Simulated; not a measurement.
# Ge: a listed cell, distorted in several ways, part 2 of 2

How do energy, forces, pressure and gap of Ge change under further strains and shifts, other functionals? Each case is one self-consistent run.

DFT PBEsol, scalar-relativistic, plane waves, PAW. The steps go on from the part before.

### Step 8. A distortion of lower symmetry

The change: strain xx, yy, zz, yz, xz, xy = +1.6, +2.3, +1.6, -6.0, +0.0, +0.0 %.

input.yaml

```yaml
crystal:
  lattice:
    - [1.4191540967, -2.6603798783, 0.15603096]
    - [1.4191540967, 2.6603798783, -0.15603096]
    - [0.0, -0.16189386, 2.7416725191]
  atoms:
    - { symbol: Ge, position: [0.5, 0.5, 0.0] }
basis:
  ecutwfc: 420
kpoints:
  mp_grid: { grid: [14, 14, 14] }
hamiltonian:
  xc: pbesol
scf:
  occupations: { method: gaussian, width: 0.1 }
output:
  forces: true
  stress: true
  eigenvalues: true
  populations: true
```

Run with:

```console
> dft run input.yaml --threads 1 --pin off --max-ram 1331MiB --backend cpu --events-out ev --progress --plain --runs-dir out
```

The program printed, cut to the lines that bear on the results:

```text
Warning: RAYON_NUM_THREADS=1 ignored (pool sized by the plan → 1); use --threads N
[...]
Pseudopotentials: kind: paw
Pseudopotential: Ge, paw, valence charge 14, recommended cutoff 420 eV (normal), Ge.paw
Functional definition: PBEsol
[...]
Crystal: 1 atoms, lattice volume = 20.631 Å³
Basis set: ecut = 420 eV, 413 PW (Γ), exchange–correlation on 48×48×40 points (8 copies of the dense FFT grid, shifted against one another)
Bands: 11, of which v1, the nominal top of the filled ones, is band 7 counted from 1 (6 counted from 0)
Symmetry: 4 space group operations
Space group: C2/m (ITA 12), of the structure as read, at distance tolerance 2.7e-5 Å
k-points: 744 of 2744
[...]
SCF iter   1: F=—  HF=-4253.237668 eV  |F-HF|=—  |Δ(HF+E_count)|=         —  Δρ=1.85e-3  dr2=4.95e-4  ethr=1.77e-3  ⟨swp⟩=5.1  Hψ=46668  notcnv=0
[...]
SCF iter   6: F=-4253.237179 eV  HF=-4253.237179 eV  |F-HF|=3.84e-10  |Δ(HF+E_count)|=   1.63e-8  Δρ=1.96e-6  dr2=4.36e-10  ethr=1.28e-10  ⟨swp⟩=2.3  Hψ=26432  notcnv=0
[...]
SCF converged after 6 iterations
Free energy (F): -4253.237179 eV
[...]
E sigma→0 (E₀):  -4253.235972 eV
Entropy (-TS):   -0.002414 eV (-2.414 meV/atom)
Fermi energy:    9.495307 eV
[...]
--- Forces (eV/Å), atoms counted from 1 ---
  atom   1  Ge     0.00000000     0.00000000     0.00000000
[...]
--- Stress (GPa, compression-positive) ---
       -5.893816      -0.000000       0.000000
       -0.000000      -7.356440       3.026924
        0.000000       3.026923      -6.099680
  P = ⅓ Tr σ = -6.4500 GPa (-64.500 kbar)
--- Band table (eV; the first three rows and the last of 744) ---
  k-point 0: bands = ["-15.1645", "-15.1177", "-15.0702", "-14.9917", "-14.9674", "-2.9514", "15.8265", "16.5047", "17.7334", "19.6286", "21.5444"]
[...]
--- Löwdin populations: 1 site ---
  site symbol       q [e]
     0     Ge     13.9739
  spilling = 0.001863 (of n_electrons = 14.000000)
```

It took 22 s on 1 thread of an x86-64 CPU, shared host; peak memory 0.46 GiB.

By site:

```
atom  Löwdin electrons
 Ge1             13.97
```

### Step 9. Changed: mp_grid.grid [9, 9, 9], n_extra_bands 4

Edit input.yaml of step 8 so:

```diff
@@ -10,3 +10,3 @@
 kpoints:
-  mp_grid: { grid: [14, 14, 14] }
+  mp_grid: { grid: [9, 9, 9] }
 hamiltonian:
@@ -15,6 +15,6 @@
   occupations: { method: gaussian, width: 0.1 }
+  n_extra_bands: 4
 output:
   forces: true
+  eigenvalues: true
   stress: true
-  eigenvalues: true
-  populations: true
```

Run with:

```console
> dft run input.yaml --threads 1 --pin off --max-ram 1331MiB --backend cpu --events-out ev --progress --plain --runs-dir out
```

The program printed, cut to the lines that bear on the results:

```text
Warning: RAYON_NUM_THREADS=1 ignored (pool sized by the plan → 1); use --threads N
scf.n_extra_bands = 4 over 7 filled bands (N_el = 14.0): the run solves 11 bands
[...]
[... 3 set-up lines as earlier in the session ...]
[...]
Crystal: 1 atoms, lattice volume = 20.631 Å³
Basis set: ecut = 420 eV, 413 PW (Γ), exchange–correlation on 48×48×40 points (8 copies of the dense FFT grid, shifted against one another)
Bands: 11, of which v1, the nominal top of the filled ones, is band 7 counted from 1 (6 counted from 0)
[... 2 set-up lines as earlier in the session ...]
k-points: 205 of 729
[...]
SCF iter   1: F=—  HF=-4253.244675 eV  |F-HF|=—  |Δ(HF+E_count)|=         —  Δρ=2.01e-3  dr2=5.86e-4  ethr=1.77e-3  ⟨swp⟩=5.1  Hψ=12861  notcnv=0
[...]
SCF iter   6: F=-4253.244148 eV  HF=-4253.244148 eV  |F-HF|=1.11e-9  |Δ(HF+E_count)|=   1.63e-8  Δρ=2.60e-6  dr2=7.30e-10  ethr=1.27e-10  ⟨swp⟩=2.2  Hψ=7264  notcnv=0
[...]
SCF converged after 6 iterations
Free energy (F): -4253.244148 eV
[...]
E sigma→0 (E₀):  -4253.243248 eV
Entropy (-TS):   -0.001800 eV (-1.800 meV/atom)
Fermi energy:    9.503835 eV
[...]
--- Forces (eV/Å), atoms counted from 1 ---
  atom   1  Ge     0.00000000     0.00000000     0.00000000
[...]
--- Stress (GPa, compression-positive) ---
       -6.111753      -0.000000      -0.000000
       -0.000000      -6.128366       3.425271
       -0.000000       3.425270      -7.374973
  P = ⅓ Tr σ = -6.5384 GPa (-65.384 kbar)
--- Band table (eV; the first three rows and the last of 205) ---
  k-point 0: bands = ["-15.1687", "-15.1160", "-15.0688", "-14.9924", "-14.9716", "-2.9515", "15.8276", "16.5043", "17.7305", "19.6262", "21.5455"]
[...]
```

Run time: 6.2 s. Hardware: 1 thread of an x86-64 CPU, shared host; peak memory 0.34 GiB.

```
    run     ending  energy change  pressure (GPa)  gap (eV)  force (eV/Å)  cycles   time
 step 8  converged              0            -6.4      0.00          0.00       6   22 s
variant  converged  -7.0 meV/atom            -6.5      0.00          0.00       6  6.2 s
```

Changing the k-point mesh moves the energy by -7.0 meV/atom. The energy is not variational in the mesh, so the sign tells nothing. Cost: 6.2 s against 22 s. These settings are too coarse to quote as the system's properties.

### Step 10. Another functional, on a distorted cell: PBE

The change: strain xx, yy, zz, yz, xz, xy = +4.9, +4.9, +4.9, +0.0, +0.0, +0.0 %.

input.yaml

```yaml
crystal:
  lattice:
    - [1.4654695861, -2.7276812324, 0.0]
    - [1.4654695861, 2.7276812324, 0.0]
    - [0.0, 0.0, 2.8301744959]
  atoms:
    - { symbol: Ge, position: [0.5, 0.5, 0.0] }
basis:
  ecutwfc: 420
kpoints:
  mp_grid: { grid: [16, 16, 16] }
hamiltonian:
  xc: pbe
scf:
  occupations: { method: gaussian, width: 0.1 }
output:
  forces: true
  stress: true
  eigenvalues: true
```

Run with:

```console
> dft run input.yaml --threads 1 --pin off --max-ram 1331MiB --backend cpu --events-out ev --progress --plain --runs-dir out
```

The program printed, cut to the lines that bear on the results:

```text
Warning: RAYON_NUM_THREADS=1 ignored (pool sized by the plan → 1); use --threads N
[...]
[... 3 set-up lines as earlier in the session ...]
[...]
Crystal: 1 atoms, lattice volume = 22.626 Å³
Basis set: ecut = 420 eV, 425 PW (Γ), exchange–correlation on 48×48×40 points (8 copies of the dense FFT grid, shifted against one another)
Bands: 11, of which v1, the nominal top of the filled ones, is band 7 counted from 1 (6 counted from 0)
[... 1 set-up line as earlier in the session ...]
Space group: Cmmm (ITA 65), of the structure as read, at distance tolerance 2.8e-5 Å
k-points: 657 of 4096
[...]
SCF iter   1: F=—  HF=-4294.652330 eV  |F-HF|=—  |Δ(HF+E_count)|=         —  Δρ=7.22e-4  dr2=1.07e-4  ethr=1.77e-3  ⟨swp⟩=5.2  Hψ=41275  notcnv=0
[...]
SCF iter   6: F=-4294.652208 eV  HF=-4294.652208 eV  |F-HF|=3.48e-9  |Δ(HF+E_count)|=   1.74e-7  Δρ=2.87e-6  dr2=1.40e-9  ethr=7.14e-10  ⟨swp⟩=5.1  Hψ=33687  notcnv=0
[...]
SCF converged after 6 iterations
Free energy (F): -4294.652208 eV
[...]
E sigma→0 (E₀):  -4294.651185 eV
Entropy (-TS):   -0.002048 eV (-2.048 meV/atom)
Fermi energy:    8.397169 eV
[...]
--- Forces (eV/Å), atoms counted from 1 ---
  atom   1  Ge     0.00000000     0.00000000     0.00000000
[...]
--- Stress (GPa, compression-positive) ---
       -7.070692       0.000000       0.000000
        0.000000      -7.653365       0.000000
        0.000000       0.000000      -7.166870
  P = ⅓ Tr σ = -7.2970 GPa (-72.970 kbar)
--- Band table (eV; the first three rows and the last of 657) ---
  k-point 0: bands = ["-16.2464", "-16.2155", "-16.1823", "-16.1133", "-16.0974", "-3.3699", "14.3211", "14.5955", "15.8717", "17.9790", "19.8766"]
[...]
```

Wall time 19 s (1 thread of an x86-64 CPU, shared host); peak memory 0.46 GiB.

### Step 11. Variant: occupations.method methfessel_paxton, occupations.width 0.3, n_extra_bands 16

Edit input.yaml of step 10 so:

```diff
@@ -14,6 +14,7 @@
 scf:
-  occupations: { method: gaussian, width: 0.1 }
+  occupations: { method: methfessel_paxton, width: 0.3 }
+  n_extra_bands: 16
 output:
   forces: true
+  eigenvalues: true
   stress: true
-  eigenvalues: true
```

Run with:

```console
> dft run input.yaml --threads 1 --pin off --max-ram 1331MiB --backend cpu --events-out ev --progress --plain --runs-dir out
```

The program printed, cut to the lines that bear on the results:

```text
Warning: RAYON_NUM_THREADS=1 ignored (pool sized by the plan → 1); use --threads N
scf.n_extra_bands = 16 over 7 filled bands (N_el = 14.0): the run solves 23 bands
[...]
[... 3 set-up lines as earlier in the session ...]
[...]
Crystal: 1 atoms, lattice volume = 22.626 Å³
Basis set: ecut = 420 eV, 425 PW (Γ), exchange–correlation on 48×48×40 points (8 copies of the dense FFT grid, shifted against one another)
Bands: 23, of which v1, the nominal top of the filled ones, is band 7 counted from 1 (6 counted from 0)
[... 2 set-up lines as earlier in the session ...]
k-points: 657 of 4096
[...]
SCF iter   1: F=—  HF=-4294.650651 eV  |F-HF|=—  |Δ(HF+E_count)|=         —  Δρ=8.13e-4  dr2=1.48e-4  ethr=1.77e-3  ⟨swp⟩=5.0  Hψ=64825  notcnv=0  defer=3114
[...]
SCF iter   5: F=-4294.650605 eV  HF=-4294.650605 eV  |F-HF|=6.11e-8  |Δ(HF+E_count)|=   1.74e-7  S|Δr|=    0.00e0  Δρ=1.38e-5  dr2=4.71e-8  ethr=7.14e-10  ⟨swp⟩=9.1  Hψ=75755  notcnv=0
[...]
SCF converged after 5 iterations
Stability not checked: this state was not tested for a lower state beside it, because cold or Methfessel-Paxton smearing, or corrected tetrahedra, fill the levels in a way that the test cannot read (fill_not_monotonic; see scf.lower_state_search)
Free energy (F): -4294.650605 eV
[...]
E sigma→0 (E₀):  -4294.650678 eV
Entropy (-TS):   0.000292 eV (0.292 meV/atom)
Fermi energy:    8.398444 eV
[...]
--- Forces (eV/Å), atoms counted from 1 ---
  atom   1  Ge     0.00000000     0.00000000     0.00000000
[...]
--- Stress (GPa, compression-positive) ---
       -7.045568       0.000000       0.000000
        0.000000      -7.636827       0.000000
        0.000000       0.000000      -7.145665
  P = ⅓ Tr σ = -7.2760 GPa (-72.760 kbar)
--- Band table (eV; the first three rows and the last of 657) ---
[... band rows left out ...]
[...]
```

It took 27 s on 1 thread of an x86-64 CPU, shared host; peak memory 0.55 GiB.

```
    run     ending        energy change  pressure (GPa)  gap (eV)  force (eV/Å)  cycles  time
step 10  converged                    0            -7.3      0.00          0.00       6  19 s
variant  converged  +0.5 meV/atom (σ→0)            -7.3      0.00          0.00       5  27 s
```

Changing the smearing and band count moves the energy by +0.5 meV/atom (σ→0 values). Cost: 5 SCF cycles against 6, 27 s against 19 s.

### Step 12. Results

The summary covers parts 1 to 2.

```
step                                          case  energy (meV/atom)  pressure (GPa)  largest force (eV/Å)  gap on the mesh (eV)
   2                    a change within a subgroup               +0.0             0.0                  0.00                  0.00
   3  another functional, on a distorted cell: PBE                n/a             6.6                  0.00                  0.00
   5                a distortion of lower symmetry            +156.3*            -9.6                  0.00                  0.00
   8                a distortion of lower symmetry             +79.4*            -6.4                  0.00                  0.00
  10  another functional, on a distorted cell: PBE                n/a            -7.3                  0.00                  0.00
```

Energies are counted from step 2, with the smearing taken to zero; a star marks another k mesh, which can shift energies by itself, so starred rows don't rank against the others. Other atoms or functionals have another zero of energy (n/a). A gap of 0.00 means none on the mesh at this level.

What this shows: The distorted cells of the listed formula and level show no gap on the mesh.
